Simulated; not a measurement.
# TaBr4: from a guess to a relaxed structure, part 2 of 2

Where does this trial cell of TaBr4 go when cell and atoms are let free?

DFT PBE, scalar-relativistic, plane waves, PAW. Earlier steps stand in the parts before.

## 5. Relaxation repeated from the relaxed cell

input.yaml reads:

```yaml
crystal:
  lattice:
    - [-3.2596900224, 3.2596900224, 3.2596900224]
    - [3.2596900224, -3.2596900224, 3.2596900224]
    - [3.2596900224, 3.2596900224, -3.2596900224]
  atoms:
    - { symbol: Ta, position: [0.0, 0.0, 0.0], spin: 0.88 }
    - { symbol: Br, position: [0.0, 0.0, 0.5] }
    - { symbol: Br, position: [0.5, 0.0, 0.0] }
    - { symbol: Br, position: [0.5, 0.5, 0.5] }
    - { symbol: Br, position: [0.0, 0.5, 0.0] }
basis:
  ecutwfc: 420
kpoints:
  mp_grid: { grid: [8, 8, 8] }
hamiltonian:
  xc: pbe
scf:
  occupations: { method: gaussian, width: 0.1 }
output:
  forces: true
  stress: true
  eigenvalues: true
  populations: true
magnetization:
  spin_polarized: true
relax:
  adjacent_minimum: "off"
  f_tol: 0.01
  max_steps: 80
  cell: { stress_tol: 0.05 }
```

The run is started by

```console
> dft run input.yaml --threads 1 --pin off --max-ram 2560MiB --backend cpu --events-out ev --progress --plain --runs-dir out
```

The program printed, shortened:

```text
Warning: RAYON_NUM_THREADS=1 ignored (pool sized by the plan → 1); use --threads N
[...]
Pseudopotentials: kind: paw
Pseudopotential: Ta, paw, valence charge 13, recommended cutoff 420 eV (normal), Ta.paw
Pseudopotential: Br, paw, valence charge 7, recommended cutoff 420 eV (normal), Br.paw
Functional definition: PBE
[...]
Crystal: 5 atoms, lattice volume = 138.544 Å³
Basis set: ecut = 420 eV, 2731 PW (Γ), exchange–correlation on 80×80×80 points (8 copies of the dense FFT grid, shifted against one another)
Bands: 26, of which v1, the nominal top of the filled ones, is band 21 counted from 1 (20 counted from 0)
Symmetry: 48 space group operations
Space group: Im-3m (ITA 229), of the structure as read, at distance tolerance 5.2e-5 Å
Magnetic group: BNS 229.140 (UNI 1642), of the structure as read, at distance tolerance 5.2e-5 Å
k-points: 29 of 512
[...]
Starting moments: Σ|m| = 0.88 μB on 1 of 5 sites
[...]
        0.000000       0.000000      -0.004658
  P = ⅓ Tr σ = -0.0047 GPa (-0.047 kbar)
--- Band table (eV; the first three rows and the last of 58) ---
[...]
--- Relaxed structure (1 steps of the walk, 1 accepted, 1 SCFs on fresh bases) ---
  F+E_penalty+E_count = -21064.95613422 eV   max|allowed force component| = 4.996e-30 eV/Å   (the final SCF, on the basis selected at the relaxed cell)
  cell:  # Å, volume = 138.5444 Å³
    - [-3.2596900224, 3.2596900224, 3.2596900224]
    - [3.2596900224, -3.2596900224, 3.2596900224]
    - [3.2596900224, 3.2596900224, -3.2596900224]
  atoms:
    - { symbol: Ta, position: [0.0, 0.0, 0.0] }
    - { symbol: Br, position: [0.0, 0.0, 0.5] }
    - { symbol: Br, position: [0.5, 0.0, 0.0] }
    - { symbol: Br, position: [0.5, 0.5, 0.5] }
    - { symbol: Br, position: [0.0, 0.5, 0.0] }
--- Löwdin populations: 5 sites ---
  site symbol       q [e]    m [muB]
     0     Ta     12.1822     1.1156
     1     Br      7.1544    -0.0384
     2     Br      7.1544    -0.0384
     3     Br      7.1544    -0.0384
     4     Br      7.1544    -0.0384
  spilling = 0.004888 (of n_electrons = 41.000000)
```

Wall time 37 s (1 thread of Arm Neoverse V1, shared host); peak memory 0.52 GiB.

Step by step:

| step | E - E(step 1) (eV/cell) | largest force component (eV/Å) | pressure (GPa) | volume (Å³) |
| --- | --- | --- | --- | --- |
| 1 | 0.0000 | 0.0000 | 0.00 | 138.54 |
| 2 | 0.0000 | 0.0000 | 0.00 | 138.54 |

Step 1 is the start. Step 2 repeats the geometry before it on a plane-wave basis chosen anew for that cell, so its energy need not be comparable with the rows above.

Lengths and angles in the start's conventional setting:

|  | before | after | change |
| --- | --- | --- | --- |
| a (Å) | 6.519 | 6.519 | 0.0 % |
| b (Å) | 6.519 | 6.519 | 0.0 % |
| c (Å) | 6.519 | 6.519 | 0.0 % |
| volume (Å³/atom) | 27.71 | 27.71 | 0.0 % |
| shortest distance (Å) | 2.823 | 2.823 | 0.0 % |
| space group (0.01 Å) | Im-3m | Im-3m | same |

Forces and stress were held to the start's 48 operations: a distortion of lower symmetry was not tested.

Site by site:

| atom | moment in the atom's sphere (μB) | Löwdin electrons |
| --- | --- | --- |
| Ta1 | 0.80 | 12.18 |
| Br2 | -0.03 | 7.15 |
| Br3 | -0.03 | 7.15 |
| Br4 | -0.03 | 7.15 |
| Br5 | -0.03 | 7.15 |

The Löwdin counts miss 0.20 of the 41 electrons, which the atomic orbitals do not span, so they are no charges.

## 6. Changing settings: ecutwfc 40.4 Ry

input.yaml: that of step 5 with these lines changed.

```diff
@@ -12,3 +12,3 @@
 basis:
-  ecutwfc: 420
+  ecutwfc: "40.4 Ry"
 kpoints:
@@ -21,11 +21,5 @@
   forces: true
+  eigenvalues: true
   stress: true
-  eigenvalues: true
-  populations: true
 magnetization:
   spin_polarized: true
-relax:
-  adjacent_minimum: "off"
-  f_tol: 0.01
-  max_steps: 80
-  cell: { stress_tol: 0.05 }
```

The run is started by

```console
> dft run input.yaml --threads 1 --pin off --max-ram 2560MiB --backend cpu --events-out ev --progress --plain --runs-dir out
```

The program printed:

```text
Warning: RAYON_NUM_THREADS=1 ignored (pool sized by the plan → 1); use --threads N
[... 9 set-up lines as earlier in the session ...]
Crystal: 5 atoms, lattice volume = 138.544 Å³
Basis set: ecut = 549.6700021689576 eV, 4093 PW (Γ), exchange–correlation on 90×90×90 points (8 copies of the dense FFT grid, shifted against one another)
Bands: 26, of which v1, the nominal top of the filled ones, is band 21 counted from 1 (20 counted from 0)
[... 2 set-up lines as earlier in the session ...]
Magnetic group: BNS 229.140 (UNI 1642), of the structure as read, at distance tolerance 5.2e-5 Å
k-points: 29 of 512
[... 6 set-up lines as earlier in the session ...]
Starting moments: Σ|m| = 0.88 μB on 1 of 5 sites
[... 2 set-up lines as earlier in the session ...]
iter 1 solved again at ethr=6.88e-4 eV; its pass at ethr=3.10e-3 eV (dr2=2.82e-1 eV) is discarded
SCF iter   1: F=—  HF=-21064.968659 eV  |F-HF|=—  |Δ(HF+E_count)|=         —  Δρ=9.43e-3 (↑9.43e-3 ↓8.15e-3)  dr2=2.86e-1  dr2_m=6.17e-3  M=0.842 μB ∫|m|=0.971 μB  β_m=0.30  ethr=6.88e-4  ⟨swp⟩=2.2  Hψ=19596  notcnv=0
Mixer restart at iter 1: flushing history
automatic band count: the SCF goes on with 31 bands, as 26 were too few: the levels above may hold too much charge
preconditioner: auto → Kerker (q_TF=auto, 2.227 Å⁻¹)  [metal: Δε(μ)=0.035 eV  Ē_g=10.186 eV  σ=0.100 eV  W_gap=0.19  n_scr=18 (ndim 8)  ℏωp=18.1 eV  f_vac=0.030  D(μ)=5.40/eV (n_scr^D=42)]
spin=Collinear: Kerker preconditioning applied to the charge; magnetization (m = ρ↑ − ρ↓) channel mixes plain (no charge-response kernel on spin).
SCF iter   2: F=—  HF=-21064.955876 eV  |F-HF|=—  |Δ(HF+E_count)|=   1.28e-2  Δρ=6.95e-3 (↑6.95e-3 ↓5.94e-3)  dr2=1.32e-1  dr2_m=5.58e-3  M=0.874 μB ∫|m|=1.022 μB  β_m=0.65  ethr=6.88e-4  ⟨swp⟩=1.0  Hψ=1801  notcnv=0
SCF iter   3: F=—  HF=-21064.951150 eV  |F-HF|=—  |Δ(HF+E_count)|=   4.73e-3  Δρ=1.54e-3 (↑1.25e-3 ↓1.54e-3)  dr2=1.04e-2  dr2_m=9.87e-4  M=0.935 μB ∫|m|=1.146 μB  β_m=0.82  ethr=3.22e-4  ⟨swp⟩=2.2  Hψ=3014  notcnv=0
SCF iter   4: F=—  HF=-21064.957756 eV  |F-HF|=—  |Δ(HF+E_count)|=   6.61e-3  Δρ=1.01e-3 (↑1.01e-3 ↓5.20e-4)  dr2=1.73e-3  dr2_m=6.26e-4  M=0.969 μB ∫|m|=1.212 μB  β_m=0.81  ethr=2.53e-5  ⟨swp⟩=2.1  Hψ=2871  notcnv=0  defer=2
SCF iter   5: F=—  HF=-21064.959028 eV  |F-HF|=—  |Δ(HF+E_count)|=   1.27e-3  Δρ=5.80e-4 (↑5.80e-4 ↓2.34e-4)  dr2=7.46e-4  dr2_m=1.79e-4  M=0.980 μB ∫|m|=1.236 μB  β_m=0.91  ethr=4.21e-6  ⟨swp⟩=2.4  Hψ=2647  notcnv=0  defer=2
SCF iter   6: F=—  HF=-21064.959595 eV  |F-HF|=—  |Δ(HF+E_count)|=   5.67e-4  Δρ=1.25e-4 (↑1.25e-4 ↓6.83e-5)  dr2=5.32e-5  dr2_m=4.22e-6  M=0.989 μB ∫|m|=1.255 μB  β_m=0.95  ethr=1.82e-6  ⟨swp⟩=2.0  Hψ=2717  notcnv=0  defer=18
SCF iter   7: F=—  HF=-21064.959680 eV  |F-HF|=—  |Δ(HF+E_count)|=   8.45e-5  Δρ=2.63e-5 (↑2.63e-5 ↓2.25e-5)  dr2=1.68e-6  dr2_m=3.96e-7  M=0.991 μB ∫|m|=1.259 μB  β_m=0.98  ethr=1.30e-7  ⟨swp⟩=2.0  Hψ=2964  notcnv=0  defer=20
SCF iter   8: F=—  HF=-21064.959686 eV  |F-HF|=—  |Δ(HF+E_count)|=   5.89e-6  Δρ=1.07e-5 (↑5.85e-6 ↓1.07e-5)  dr2=2.57e-7  dr2_m=6.56e-8  M=0.991 μB ∫|m|=1.258 μB  β_m=0.99  ethr=4.11e-9  ⟨swp⟩=2.1  Hψ=2934  notcnv=0  defer=22
SCF iter   9: F=—  HF=-21064.959686 eV  |F-HF|=—  |Δ(HF+E_count)|=   4.64e-7  Δρ=4.61e-6 (↑4.61e-6 ↓1.61e-6)  dr2=2.97e-8  dr2_m=1.03e-8  M=0.991 μB ∫|m|=1.257 μB  β_m=0.99  ethr=6.28e-10  ⟨swp⟩=2.1  Hψ=2717  notcnv=0  defer=22
SCF iter  10: F=—  HF=-21064.959686 eV  |F-HF|=—  |Δ(HF+E_count)|=   6.50e-9  Δρ=1.00e-6 (↑1.00e-6 ↓4.32e-7)  dr2=4.18e-9  dr2_m=1.80e-10  M=0.991 μB ∫|m|=1.257 μB  β_m=1.00  ethr=7.25e-11  ⟨swp⟩=2.3  Hψ=2935  notcnv=0  defer=22
SCF iter  11: F=-21064.959686 eV  HF=-21064.959686 eV  |F-HF|=7.75e-10  |Δ(HF+E_count)|=   1.10e-9  Δρ=4.69e-7 (↑4.69e-7 ↓2.08e-7)  dr2=1.06e-9  dr2_m=3.70e-11  M=0.991 μB ∫|m|=1.257 μB  ethr=1.02e-11  ⟨swp⟩=3.9  Hψ=5941  notcnv=0
SCF 1 converged in 11 iterations: F = -21064.959686 eV  dr2 = 1.06e-9
SCF converged after 11 iterations
Magnetization: 0.9907 μB (20.9953 up, 20.0047 down)
Absolute magnetization: 1.2558 μB (∫|ρ↑−ρ↓|, with the PAW one-centre terms)
Spin contamination: 0.0606 ħ² per cell (⟨S²⟩ above its minimum at these occupations)
Per-site moments (μB) at R_I (Å): [(0.8010630327187599, 1.1644769267426898), (-0.03017532831093674, 1.1644769267426898), (-0.030175328310936732, 1.1644769267426898), (-0.030175328310936746, 1.1644769267426898), (-0.030175328310936722, 1.1644769267426898)]
Free energy (F): -21064.959686 eV
Harris-Foulkes:  -21064.959686 eV  (|F-HF|=7.75e-10)
Internal energy: -21064.934637 eV  (E = F + TS)
E sigma→0 (E₀):  -21064.947162 eV
Entropy (-TS):   -0.025049 eV (-5.010 meV/atom)
Fermi energy:    5.829136 eV
--- Per-component energies (eV) ---
  E_band       = -312.530875
  E_kinetic    = 894.936702
  E_local      = -2008.820247  (includes V_loc(G=0)·N_el)
  E_nonlocal   = 294.414486
  E_hartree    = 638.925687
  E_xc         = -1272.119990
  E_vxc        = -612.821057  (∫ρ·V_xc dr)
  E_paw        = -17382.371615  (= ΣΔE_a)
  E_vpaw       = -158.092730  (= ΣTr[D̂ρ^β])
  E_aug_tail   = 0.000030  (compensation charges beyond the density's cutoff)
  E_ewald      = -2229.899690
  E_smearing   = -0.025049  (= −TS)
  E_closure    = -0.000000  (closes the sum)
  Σ components = -21064.959686   (vs F -21064.959686, Δ=0.00e0)
--- Forces (eV/Å), atoms counted from 1 ---
  atom   1  Ta    -0.00000000     0.00000000     0.00000000
  atom   2  Br     0.00000000     0.00000000     0.00000000
  atom   3  Br     0.00000000    -0.00000000    -0.00000000
  atom   4  Br     0.00000000     0.00000000     0.00000000
  atom   5  Br     0.00000000    -0.00000000     0.00000000
  max |Σ_I F_I| component: 1.56e-30 eV/Å
--- Stress (GPa, compression-positive) ---
       -0.004384       0.000000       0.000000
       -0.000000      -0.004384      -0.000000
        0.000000       0.000000      -0.004384
  P = ⅓ Tr σ = -0.0044 GPa (-0.044 kbar)
--- Band table (eV; the first three rows and the last of 58) ---
  k-point 0 ↑: bands = ["-64.4189", "-30.8565", "-30.8565", "-30.8565", "-10.0183", "-8.6684", "-8.6684", "-8.6684", "0.8227", "0.8227", "0.8227", "1.9879", "1.9879", "1.9879", "4.6612", "4.6612", "4.7047", "4.7047", "4.7047", "4.7236", "5.5849", "5.5849", "5.5849", "5.9061", "6.0202", "6.0202", "11.1187", "11.6677", "11.6677", "15.0768", "15.0768"]
  k-point 1 ↑: bands = ["-64.4189", "-30.8567", "-30.8566", "-30.8565", "-9.9648", "-8.7131", "-8.6745", "-8.6609", "0.6203", "0.8492", "0.8564", "1.9506", "2.0025", "2.1138", "4.0522", "4.1529", "4.1965", "4.7338", "4.9250", "5.1654", "5.4550", "5.6564", "5.9223", "5.9836", "6.4338", "6.5427", "11.3961", "11.7960", "11.8449", "15.0305", "15.1029"]
  k-point 2 ↑: bands = ["-64.4189", "-30.8569", "-30.8567", "-30.8565", "-9.8132", "-8.8439", "-8.6892", "-8.6427", "0.2018", "0.9113", "0.9467", "1.9005", "2.0738", "2.4768", "3.2847", "3.5962", "3.5982", "4.8203", "5.0546", "5.2597", "5.5875", "5.7241", "5.7261", "5.9208", "7.6265", "7.9276", "12.0496", "12.0637", "12.3487", "14.6825", "15.1450"]
  k-point 28 ↓: bands = ["-64.0115", "-30.2903", "-30.2903", "-30.2903", "-9.2147", "-9.2147", "-9.2147", "-8.0103", "-1.3203", "0.7796", "0.7796", "0.8892", "0.8892", "0.8892", "4.4222", "4.4222", "4.4222", "5.5256", "5.5256", "5.5256", "7.0475", "7.0475", "9.5932", "9.5932", "9.5932", "11.1517", "11.1517", "11.1517", "13.5904", "13.9489", "13.9489"]
```

Run time: 28 s. Hardware: 1 thread of Arm Neoverse V1, shared host; peak memory 0.62 GiB.

| run | ending | energy change | pressure (GPa) | gap (eV) | abs. moment (μB) | force (eV/Å) | cycles | time |
| --- | --- | --- | --- | --- | --- | --- | --- | --- |
| step 5 | converged | 0 | 0.0 | 0.00 | 1.26 | 0.00 | - | 37 s |
| variant | converged | -0.7 meV/atom | 0.0 | 0.00 | 1.26 | 0.00 | 11 | 28 s |

Changing the cutoff moves the energy by -0.7 meV/atom. More plane waves (549.67 against 420 eV) lower the energy, so the reference carries about that much basis error.

## 7. Summary of results

The summary covers parts 1 to 2. Changes of volume or cell count from the first structure of part 1.

| quantity | value |
| --- | --- |
| symmetry at the end (tolerance 0.05 Å) | space group Im-3m (No. 229) |
| conventional cell | a = 6.519 Å, b = 6.519 Å, c = 6.519 Å, α = 90.00°, β = 90.00°, γ = 90.00° |
| volume | 27.71 Å³/atom |
| energy over the elements | +0.01 eV/atom |
| gap on the mesh | none (metal) |
| total moment | 0.99 μB/cell |

In words: The space group Im-3m (No. 229) is kept, and the volume per atom shrinks by 6.0 % from the first guess. The formation energy of this structure is too near zero to say whether it is bound against the elements. No finished test with a distortion of lower symmetry is shown, so the end may be a saddle point. The runs treat Ta without spin-orbit coupling. Other magnetic orders were not searched.
